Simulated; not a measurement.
# Ta4O: an energy map of one atom

This session takes Ta4O and sets out to map the energy of atom 5 (O) over a plane.

Program: an electronic-structure code. Level of theory: DFT PBE, scalar-relativistic, plane waves, PAW. These are calculated values, not measurements.

2 further runs of the same task are left out: 2 set aside as unsound or not needed. Runs told in other sessions of the task aren't counted.

### Step 1. The system as given

It takes space group P4/mmm (No. 123, tetragonal). The conventional cell has a = 3.255 Å, b = 3.255 Å, c = 7.395 Å, α = 90.00°, β = 90.00°, γ = 90.00°. Around Ta (site symmetry 4/mmm) lie 4 O at 2.30 Å. Ta (site symmetry 4mm) is surrounded by 1 O at 2.09 Å. Around Ta (site symmetry 4/mmm) lie 8 Ta at 2.81 Å. O (site symmetry 4/mmm) has 6 Ta at 2.09 to 2.30 Å in its first shell of neighbours.

Coordinates:

```cif
data_structure
_symmetry_space_group_name_H-M 'P4/mmm'
_symmetry_Int_Tables_number 123
_cell_length_a 3.2547
_cell_length_b 3.2547
_cell_length_c 7.3954
_cell_angle_alpha 90.000
_cell_angle_beta 90.000
_cell_angle_gamma 90.000
_cell_volume 78.34
loop_
_atom_site_label
_atom_site_type_symbol
_atom_site_symmetry_multiplicity
_atom_site_Wyckoff_symbol
_atom_site_fract_x
_atom_site_fract_y
_atom_site_fract_z
_atom_site_occupancy
Ta1 Ta 1 b 0.00000 0.00000 0.50000 1
Ta2 Ta 2 h 0.50000 0.50000 0.78291 1
Ta3 Ta 1 a 0.00000 0.00000 0.00000 1
O1 O 1 d 0.50000 0.50000 0.50000 1
```

It goes back to an entry of the Materials Project, which need not be the stable form.

It is the result of an earlier relaxation at this level (volume 15.67 Å³/atom; gap on the mesh: none (metal)).

### Step 2. Zero of energy

The reference gives a free energy of -40296.8337 eV, pressure 0.10 GPa, largest force 0.003 eV/Å and gap on the mesh none (metal). It was computed beforehand with the settings of the runs below.

### Step 3. Setting up an energy map of one atom

Atom 5 (O) is moved by p along (1.000, 0.000, 0.000) and q along (0.000, 1.000, 0.000) (Å), all else fixed; its images in the other cells move with it. Points alike by symmetry are run once.

### Step 4. Point p = -0.450, q = -0.450

Input file input.yaml:

```yaml
crystal:
  lattice:
    - [3.2547070449, 0.0, 0.0]
    - [0.0, 3.2547070449, 0.0]
    - [0.0, 0.0, 7.3953866773]
  atoms:
    - { symbol: Ta, position: [0.0, 0.0, 0.5] }
    - { symbol: Ta, position: [0.5, 0.5, 0.7829127273] }
    - { symbol: Ta, position: [0.5, 0.5, 0.2170872727] }
    - { symbol: Ta, position: [0.0, 0.0, 0.0] }
    - { symbol: O, position: [0.3617387083, 0.3617387083, 0.5] }
basis:
  ecutwfc: 420
kpoints:
  mp_grid: { grid: [14, 14, 8] }
hamiltonian:
  xc: pbe
scf:
  occupations: { method: gaussian, width: 0.15 }
output:
  forces: true
  stress: true
  eigenvalues: true
```

Run with:

```console
> dft run input.yaml --threads 2 --pin off --max-ram 5120MiB --backend cpu --events-out ev --progress --plain --runs-dir out
```

Output (excerpt; [...] marks lines left out):

```text
Warning: RAYON_NUM_THREADS=2 ignored (pool sized by the plan → 2); use --threads N
[...]
Pseudopotentials: kind: paw
Pseudopotential: Ta, paw, valence charge 13, recommended cutoff 420 eV (normal), Ta.paw
Pseudopotential: O, paw, valence charge 6, recommended cutoff 420 eV (normal), O.paw
Functional definition: PBE
[...]
Crystal: 5 atoms, lattice volume = 78.340 Å³
Basis set: ecut = 420 eV, 1569 PW (Γ), exchange–correlation on 48×48×100 points (8 copies of the dense FFT grid, shifted against one another)
Bands: 35, of which v1, the nominal top of the filled ones, is band 29 counted from 1 (28 counted from 0)
Symmetry: 4 space group operations
Space group: Amm2 (ITA 38), of the structure as read, at distance tolerance 4.3e-5 Å
k-points: 285 of 1568 (time reversal used)
[...]
SCF iter   1: F=—  HF=-40294.761049 eV  |F-HF|=—  |Δ(HF+E_count)|=         —  Δρ=1.30e-2  dr2=5.55e-1  ethr=1.77e-3  ⟨swp⟩=4.2  Hψ=39367  notcnv=0
[...]
SCF iter   8: F=-40294.702749 eV  HF=-40294.702749 eV  |F-HF|=1.88e-8  |Δ(HF+E_count)|=   1.07e-8  Δρ=5.53e-6  dr2=2.48e-8  ethr=1.72e-10  ⟨swp⟩=8.7  Hψ=38536  notcnv=0
[...]
SCF converged after 8 iterations
Free energy (F): -40294.702749 eV
[...]
E sigma→0 (E₀):  -40294.684738 eV
Entropy (-TS):   -0.036021 eV (-7.204 meV/atom)
Fermi energy:    18.677462 eV
[...]
--- Forces (eV/Å), atoms counted from 1 ---
  atom   1  Ta    -8.61092189    -8.61092189     0.00000000
  atom   2  Ta    -0.36868358    -0.36868358    -0.01047220
  atom   3  Ta    -0.36868358    -0.36868358     0.01047220
  atom   4  Ta     0.21703642     0.21703642     0.00000000
  atom   5  O      9.13134469     9.13134469     0.00000000
[...]
--- Stress (GPa, compression-positive) ---
       26.694745      23.904473       0.000000
       23.904473      26.694745       0.000000
        0.000000       0.000000      -1.441312
  P = ⅓ Tr σ = 17.3161 GPa (173.161 kbar)
--- Band table (eV; the first three rows and the last of 285) ---
[...]
```

Run time: 55 s. Hardware: 2 threads of Intel Xeon at 2.50GHz (Skylake/Cascade Lake), shared host; peak memory 0.79 GiB.

### Step 5. At p = -0.450, q = 0.000

Changes to input.yaml since step 4:

```diff
@@ -10,3 +10,3 @@
     - { symbol: Ta, position: [0.0, 0.0, 0.0] }
-    - { symbol: O, position: [0.3617387083, 0.3617387083, 0.5] }
+    - { symbol: O, position: [0.3617387083, 0.5, 0.5] }
 basis:
@@ -23 +23,5 @@
   eigenvalues: true
+  write_density: true
+  write_potential: true
+  elf: true
+  volumetric_format: npy
```

Run with:

```console
> dft run input.yaml --threads 2 --pin off --max-ram 5120MiB --backend cpu --events-out ev --progress --plain --runs-dir out
```

Output (excerpt; [...] marks lines left out):

```text
[...]
SCF converged after 8 iterations
Free energy (F): -40296.423512 eV
[...]
E sigma→0 (E₀):  -40296.407313 eV
Entropy (-TS):   -0.032398 eV (-6.480 meV/atom)
Fermi energy:    18.657903 eV
[...]
--- Forces (eV/Å), atoms counted from 1 ---
  atom   1  Ta    -1.91397992     0.00000000     0.00000000
  atom   2  Ta    -0.39691987    -0.00000000    -0.08226428
  atom   3  Ta    -0.39691987    -0.00000000     0.08226428
  atom   4  Ta     0.39501926     0.00000000     0.00000000
  atom   5  O      2.31282370     0.00000000     0.00000000
[...]
--- Stress (GPa, compression-positive) ---
        6.400943       0.000000       0.000000
        0.000000      10.774979       0.000000
        0.000000       0.000000      -1.537896
  P = ⅓ Tr σ = 5.2127 GPa (52.127 kbar)
--- Band table (eV; the first three rows and the last of 320) ---
[...]
```

Run time: 88 s. Hardware: 2 threads of Intel Xeon at 2.50GHz (Skylake/Cascade Lake), shared host; peak memory 0.84 GiB.

Density in a lattice plane of the grid's cell (edges 3.25 and 7.40 Å, at 0.500 of the third edge), which holds Ta and O.

Ten even steps from ' ' (0.15 e/Å³) to '@' (6.87 e/Å³):
```
                    
        ......      
      ::==++==::    
      --**++**--    
      --**++**--    
      ..--==--..    
                    
      ....          
    ::++**::        
    --@@@@==..      
    ::++**::        
      ....          
                    
      ..--==--..    
      --**++**--    
      --**++**--    
      ::==++==::    
        ......      
                    
                    
```
Columns run along the first of these edges and rows up along the second, over one cell in 10 and 20 even steps from the bottom left corner. Atoms in the plane (fractional): Ta at (0.50, 0.78), Ta at (0.50, 0.22), O at (0.36, 0.50).

ELF in the same plane.

Ten even steps from '0' (0.11) to '9' (0.81):
```
4554211465
6531332136
6415878524
5228505822
4128626821
3104888412
3100011024
1147852123
0498897211
1695498200
0498897211
1147852123
3100011024
3104888412
4128626821
5228505822
6415878524
6531332136
4554211465
3456555664
```
Columns run along the first of these edges and rows up along the second, over one cell in 10 and 20 even steps from the bottom left corner. Atoms in the plane (fractional): Ta at (0.50, 0.78), Ta at (0.50, 0.22), O at (0.36, 0.50).

Both are smooth fields of the valence electrons: close to the nuclei they are not physical.

The highest ELF values outside the cores: 0.83 in the shell around O, 0.6 Å from O; 0.60 between the atoms, 1.7 Å from Ta.

### Step 6. Changing settings: occupations.method tetrahedron, width left out

Changes to input.yaml since step 5:

```diff
@@ -18,10 +18,6 @@
 scf:
-  occupations: { method: gaussian, width: 0.15 }
+  occupations: { method: tetrahedron }
 output:
   forces: true
+  eigenvalues: true
   stress: true
-  eigenvalues: true
-  write_density: true
-  write_potential: true
-  elf: true
-  volumetric_format: npy
```

Run with:

```console
> dft run input.yaml --threads 2 --pin off --max-ram 5120MiB --backend cpu --events-out ev --progress --plain --runs-dir out
```

Output (excerpt; [...] marks lines left out):

```text
Warning: output.forces, output.stress, relax.cell or npt_langevin: where a Kohn–Sham band that disperses or a degenerate level is filled in part under the method tetrahedron, the forces or the stress that this run publishes need not agree with its energy (scf.occupations.method in the [...]
Warning: RAYON_NUM_THREADS=2 ignored (pool sized by the plan → 2); use --threads N
[...]
[... 4 set-up lines as earlier in the session ...]
[...]
Crystal: 5 atoms, lattice volume = 78.340 Å³
Basis set: ecut = 420 eV, 1569 PW (Γ), exchange–correlation on 48×48×100 points (8 copies of the dense FFT grid, shifted against one another)
Bands: 35, of which v1, the nominal top of the filled ones, is band 29 counted from 1 (28 counted from 0)
[... 1 set-up line as earlier in the session ...]
Space group: Pmm2 (ITA 25), of the structure as read, at distance tolerance 4.3e-5 Å
[...]
SCF iter   8: F=-40296.407462 eV  HF=-40296.407462 eV  |F-HF|=1.26e-8  |Δ(HF+E_count)|=   7.99e-7  Δρ=4.27e-6  dr2=1.70e-8  ethr=1.72e-10  ⟨swp⟩=7.0  Hψ=39406  notcnv=0
[...]
SCF converged after 8 iterations
Stability not checked: this state was not tested for a lower state beside it, because cold or Methfessel-Paxton smearing, or corrected tetrahedra, fill the levels in a way that the test cannot read (fill_not_monotonic; see scf.lower_state_search)
Free energy (F): -40296.407462 eV
[...]
E sigma→0 (E₀):  -40296.407462 eV
Entropy (-TS):   -0.000026 eV (-0.005 meV/atom)
Fermi energy:    18.660975 eV
[...]
--- Forces (eV/Å), atoms counted from 1 ---
  atom   1  Ta    -1.90867230     0.00000000     0.00000000
  atom   2  Ta    -0.39795852     0.00000000    -0.06184899
  atom   3  Ta    -0.39795852     0.00000000     0.06184899
  atom   4  Ta     0.39432790     0.00000000     0.00000000
  atom   5  O      2.31028485     0.00000000     0.00000000
[...]
--- Stress (GPa, compression-positive) ---
        6.273459       0.000000       0.000000
        0.000000      10.848624       0.000000
        0.000000       0.000000      -1.556311
  P = ⅓ Tr σ = 5.1886 GPa (51.886 kbar)
--- Band table (eV; the first three rows and the last of 320) ---
[...]
```

It took 66 s on 2 threads of Intel Xeon at 2.50GHz (Skylake/Cascade Lake), shared host; peak memory 0.84 GiB.

| run | ending | energy change | pressure (GPa) | gap (eV) | force (eV/Å) | cycles | time |
| --- | --- | --- | --- | --- | --- | --- | --- |
| step 5 | converged | 0 | 5.2 | 0.00 | 2.31 | 8 | 88 s |
| variant | converged | 0.0 meV/atom (σ→0) | 5.2 | 0.00 | 2.31 | 8 | 66 s |

Changing the smearing hardly moves the energy: 0.0 meV/atom.

### Step 7. At p = -0.450, q = -0.225

Changes to input.yaml since step 5:

```diff
@@ -10,3 +10,3 @@
     - { symbol: Ta, position: [0.0, 0.0, 0.0] }
-    - { symbol: O, position: [0.3617387083, 0.5, 0.5] }
+    - { symbol: O, position: [0.3617387083, 0.4308693542, 0.5] }
 basis:
```

Run with:

```console
> dft run input.yaml --threads 2 --pin off --max-ram 5120MiB --backend cpu --events-out ev --progress --plain --runs-dir out
```

Output (excerpt; [...] marks lines left out):

```text
Warning: RAYON_NUM_THREADS=2 ignored (pool sized by the plan → 2); use --threads N
[...]
[... 4 set-up lines as earlier in the session ...]
[...]
Crystal: 5 atoms, lattice volume = 78.340 Å³
Basis set: ecut = 420 eV, 1569 PW (Γ), exchange–correlation on 48×48×100 points (8 copies of the dense FFT grid, shifted against one another)
Bands: 35, of which v1, the nominal top of the filled ones, is band 29 counted from 1 (28 counted from 0)
Symmetry: 2 space group operations
Space group: Pm (ITA 6), of the structure as read, at distance tolerance 4.3e-5 Å
k-points: 500 of 1568 (time reversal used)
[...]
SCF iter   1: F=—  HF=-40296.106692 eV  |F-HF|=—  |Δ(HF+E_count)|=         —  Δρ=1.11e-2  dr2=4.29e-1  ethr=1.77e-3  ⟨swp⟩=4.2  Hψ=68966  notcnv=0
[...]
SCF iter   8: F=-40296.063761 eV  HF=-40296.063761 eV  |F-HF|=1.47e-8  |Δ(HF+E_count)|=  3.64e-11  Δρ=4.47e-6  dr2=1.90e-8  ethr=1.72e-10  ⟨swp⟩=12.7  Hψ=115423  notcnv=0
[...]
SCF converged after 8 iterations
Free energy (F): -40296.063761 eV
[...]
E sigma→0 (E₀):  -40296.046515 eV
Entropy (-TS):   -0.034492 eV (-6.898 meV/atom)
Fermi energy:    18.654500 eV
[...]
--- Forces (eV/Å), atoms counted from 1 ---
  atom   1  Ta    -3.33248775    -3.27267804     0.00000000
  atom   2  Ta    -0.39096413    -0.14139382    -0.10635230
  atom   3  Ta    -0.39096413    -0.14139382     0.10635230
  atom   4  Ta     0.33787282     0.16175765     0.00000000
  atom   5  O      3.77658580     3.39373640     0.00000000
[...]
--- Stress (GPa, compression-positive) ---
       11.357273      10.364833       0.000000
       10.364833      14.860840       0.000000
        0.000000       0.000000      -1.833772
  P = ⅓ Tr σ = 8.1281 GPa (81.281 kbar)
--- Band table (eV; the first three rows and the last of 500) ---
[...]
```

Wall time 2.2 min (2 threads of Intel Xeon at 2.50GHz (Skylake/Cascade Lake), shared host); peak memory 1.1 GiB.

Density in a lattice plane of the grid's cell (edges 3.25 and 3.25 Å, at 0.500 of the third edge), which holds Ta and O.

Ten even steps from ' ' (0.15 e/Å³) to '@' (7.05 e/Å³):
```
++++**++==--..                      ..--==****++
****++++==::..                      ..::==++****
++++==--::..                          ..::==++++
------::....                            ..::----
::......                                  ......
                                                
            ..........                          
          ....::----::::..                      
        ..::--==++++++==::..                    
        ..--++##%%%%##++--::..                  
      ..::==**%%@@@@@@##==::..                  
      ..::==**%%@@@@@@##==::..                  
      ..::--++##%%%%##++--::..                  
      ....::--==++++==--::..                    
::..........::::::::::....                ......
------::::............                  ..::----
++++====--::..                        ..::====++
****++++==::..                      ..::==++++**
++++****==--..                      ..--==****++
==++++**++--::                      ::--++**++++
```
Columns run along the first of these edges and rows up along the second, over one cell in 24 and 20 even steps from the bottom left corner. Atoms in the plane (fractional): Ta at (0.00, 0.00), O at (0.36, 0.43).

ELF in the same plane.

Ten even steps from '0' (0.02) to '9' (0.80):
```
125787631112221123689752
567886421112211112579876
888875311111111111468988
887642111122111001246788
654321123333211000123566
321112356665421100001223
111236799998753210000011
112478999999975321001111
124689999999997531111111
235799976679998642111111
235899864468999742111111
125799865468999742111111
113689987779998641100000
222368999999997521000122
544346799999875310012455
876544467777643100135778
887754334454321001357888
567875322222211012578876
135787521111111113688752
013788631111111124788731
```
Columns run along the first of these edges and rows up along the second, over one cell in 24 and 20 even steps from the bottom left corner. Atoms in the plane (fractional): Ta at (0.00, 0.00), O at (0.36, 0.43).

Both are smooth fields of the valence electrons: close to the nuclei they are not physical.

The highest ELF values outside the cores: 0.83 in the shell around O, 0.6 Å from O; 0.60 between the atoms, 1.7 Å from Ta.

### Step 8. p = -0.225, q = 0.000

Changes to input.yaml since step 7:

```diff
@@ -10,3 +10,3 @@
     - { symbol: Ta, position: [0.0, 0.0, 0.0] }
-    - { symbol: O, position: [0.3617387083, 0.4308693542, 0.5] }
+    - { symbol: O, position: [0.4308693542, 0.5, 0.5] }
 basis:
@@ -23,5 +23 @@
   eigenvalues: true
-  write_density: true
-  write_potential: true
-  elf: true
-  volumetric_format: npy
```

Run with:

```console
> dft run input.yaml --threads 2 --pin off --max-ram 5120MiB --backend cpu --events-out ev --progress --plain --runs-dir out
```

Output (excerpt; [...] marks lines left out):

```text
Warning: RAYON_NUM_THREADS=2 ignored (pool sized by the plan → 2); use --threads N
[...]
[... 4 set-up lines as earlier in the session ...]
[...]
Crystal: 5 atoms, lattice volume = 78.340 Å³
Basis set: ecut = 420 eV, 1569 PW (Γ), exchange–correlation on 48×48×100 points (8 copies of the dense FFT grid, shifted against one another)
Bands: 35, of which v1, the nominal top of the filled ones, is band 29 counted from 1 (28 counted from 0)
[... 2 set-up lines as earlier in the session ...]
k-points: 320 of 1568 (time reversal used)
[...]
SCF iter   1: F=—  HF=-40296.803738 eV  |F-HF|=—  |Δ(HF+E_count)|=         —  Δρ=1.01e-2  dr2=4.10e-1  ethr=1.77e-3  ⟨swp⟩=4.3  Hψ=43663  notcnv=0
[...]
SCF iter   8: F=-40296.762213 eV  HF=-40296.762213 eV  |F-HF|=1.87e-8  |Δ(HF+E_count)|=   1.13e-8  Δρ=4.78e-6  dr2=2.36e-8  ethr=1.72e-10  ⟨swp⟩=8.5  Hψ=42487  notcnv=0
[...]
SCF converged after 8 iterations
Free energy (F): -40296.762213 eV
[...]
E sigma→0 (E₀):  -40296.749745 eV
Entropy (-TS):   -0.024936 eV (-4.987 meV/atom)
Fermi energy:    18.788108 eV
[...]
--- Forces (eV/Å), atoms counted from 1 ---
  atom   1  Ta    -0.67029830     0.00000000     0.00000000
  atom   2  Ta    -0.14904470     0.00000000    -0.02619964
  atom   3  Ta    -0.14904470     0.00000000     0.02619964
  atom   4  Ta     0.21160829     0.00000000     0.00000000
  atom   5  O      0.75680717     0.00000000     0.00000000
[...]
--- Stress (GPa, compression-positive) ---
        1.854666       0.000000       0.000000
        0.000000       2.518406       0.000000
        0.000000       0.000000      -0.412147
  P = ⅓ Tr σ = 1.3203 GPa (13.203 kbar)
--- Band table (eV; the first three rows and the last of 320) ---
[...]
```

Wall time 64 s (2 threads of Intel Xeon at 2.50GHz (Skylake/Cascade Lake), shared host); peak memory 0.84 GiB.

### Step 9. At p = -0.225, q = -0.225

Changes to input.yaml since step 8:

```diff
@@ -10,3 +10,3 @@
     - { symbol: Ta, position: [0.0, 0.0, 0.0] }
-    - { symbol: O, position: [0.4308693542, 0.5, 0.5] }
+    - { symbol: O, position: [0.4308693542, 0.4308693542, 0.5] }
 basis:
```

Run with:

```console
> dft run input.yaml --threads 2 --pin off --max-ram 5120MiB --backend cpu --events-out ev --progress --plain --runs-dir out
```

Output (excerpt; [...] marks lines left out):

```text
Warning: RAYON_NUM_THREADS=2 ignored (pool sized by the plan → 2); use --threads N
[...]
[... 4 set-up lines as earlier in the session ...]
[...]
Crystal: 5 atoms, lattice volume = 78.340 Å³
Basis set: ecut = 420 eV, 1569 PW (Γ), exchange–correlation on 48×48×100 points (8 copies of the dense FFT grid, shifted against one another)
Bands: 35, of which v1, the nominal top of the filled ones, is band 29 counted from 1 (28 counted from 0)
[... 2 set-up lines as earlier in the session ...]
k-points: 285 of 1568 (time reversal used)
[...]
SCF iter   1: F=—  HF=-40296.668047 eV  |F-HF|=—  |Δ(HF+E_count)|=         —  Δρ=1.08e-2  dr2=4.63e-1  ethr=1.77e-3  ⟨swp⟩=4.2  Hψ=38984  notcnv=0
[...]
SCF iter   8: F=-40296.622548 eV  HF=-40296.622548 eV  |F-HF|=2.12e-8  |Δ(HF+E_count)|=  3.27e-10  Δρ=4.93e-6  dr2=2.61e-8  ethr=1.72e-10  ⟨swp⟩=8.9  Hψ=37993  notcnv=0
[...]
SCF converged after 8 iterations
Free energy (F): -40296.622548 eV
[...]
E sigma→0 (E₀):  -40296.609121 eV
Entropy (-TS):   -0.026855 eV (-5.371 meV/atom)
Fermi energy:    18.743367 eV
[...]
--- Forces (eV/Å), atoms counted from 1 ---
  atom   1  Ta    -1.28010145    -1.28010145     0.00000000
  atom   2  Ta    -0.14527780    -0.14527780    -0.06412873
  atom   3  Ta    -0.14527780    -0.14527780     0.06412873
  atom   4  Ta     0.20820117     0.20820117     0.00000000
  atom   5  O      1.36247666     1.36247666     0.00000000
[...]
--- Stress (GPa, compression-positive) ---
        4.920604       5.010231       0.000000
        5.010231       4.920604       0.000000
        0.000000       0.000000      -1.026235
  P = ⅓ Tr σ = 2.9383 GPa (29.383 kbar)
--- Band table (eV; the first three rows and the last of 285) ---
[...]
```

Wall time 60 s (2 threads of Intel Xeon at 2.50GHz (Skylake/Cascade Lake), shared host); peak memory 0.78 GiB.

(Part 1 of 2 ends here.)
